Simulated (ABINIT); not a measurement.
TiO2:

```
CELL_PARAMETERS angstrom
9.45900 0.00000 0.00000
0.00000 2.95850 0.00000
0.00000 0.00000 4.90220
ATOMIC_POSITIONS crystal
Ti 0.63690 0.25000 0.56463
Ti 0.36310 0.75000 0.43537
Ti 0.86310 0.75000 0.06463
Ti 0.13690 0.25000 0.93537
O 0.47240 0.25000 0.29160
O 0.52760 0.75000 0.70840
O 0.02760 0.75000 0.79160
O 0.97240 0.25000 0.20840
O 0.76630 0.25000 0.86350
O 0.23370 0.75000 0.13650
O 0.73370 0.75000 0.36350
O 0.26630 0.25000 0.63650
```


| Item | Value |
| --- | --- |
| Program | ABINIT 10.8.3 (patched build) |
| Task | single point |
| Functional | PBE |
| Potentials or basis | JTH PAW PBE v2.0 |
| Cutoff | 626 eV |
| k mesh | 3 × 9 × 6 |
| Occupations | fermi-dirac, width 0.05 eV |
| Spin | no spin polarisation |

On this cell: pressure 1.8 GPa; largest force 0.308 eV/Å; band gap on the k mesh 2.48 eV, indirect (least direct gap 2.52 eV).

The same run follows on a disturbed copy (atoms moved at random, drawn with an rms of 0.05 Å):

```
CELL_PARAMETERS angstrom
9.45900 0.00000 0.00000
0.00000 2.95850 0.00000
0.00000 0.00000 4.90220
ATOMIC_POSITIONS crystal
Ti 0.63841 0.25705 0.56715
Ti 0.36037 0.74692 0.44912
Ti 0.86177 0.72494 0.06448
Ti 0.13385 0.24657 0.93723
O 0.47362 0.26196 0.29385
O 0.52883 0.74329 0.71758
O 0.02565 0.72645 0.79133
O 0.97233 0.22905 0.21516
O 0.76388 0.24123 0.87545
O 0.23955 0.74913 0.13339
O 0.73166 0.74096 0.36920
O 0.26554 0.26027 0.63668
```

Problem. What does the disturbed cell give?

Solution. 

Forces on the atoms (eV/Å):
```
Ti  -1.212 -0.033 -0.015
Ti   1.274  0.016 -1.014
Ti   0.047  0.052  0.649
Ti   0.486 -0.150  0.464
O   -0.304 -0.248  0.896
O    0.029  0.183 -0.495
O    0.084  0.454  0.357
O   -0.046  0.200 -0.606
O    0.285 -0.145 -0.082
O   -0.762 -0.141 -0.209
O    0.497  0.057 -0.251
O   -0.376 -0.246  0.306
```

Stress tensor (GPa, compression positive):
```
 0.09 -0.14 -0.85
-0.14  2.07  0.18
-0.85  0.18  0.05
```

Caveats: an odd mesh through Γ misses points on the zone boundary, where band edges often lie; the atomic spheres overlap.

Of two timed runs behind this (PBE single point; inputs of 12 atoms), the shorter needed 4.8 min of wall time and the longer 13 min, on 4 MPI ranks of Arm Neoverse V1. Launch command: `mpirun --bind-to none -np 4 abinit run.abi > log 2>&1`. The hosts were shared, so the times are rough.
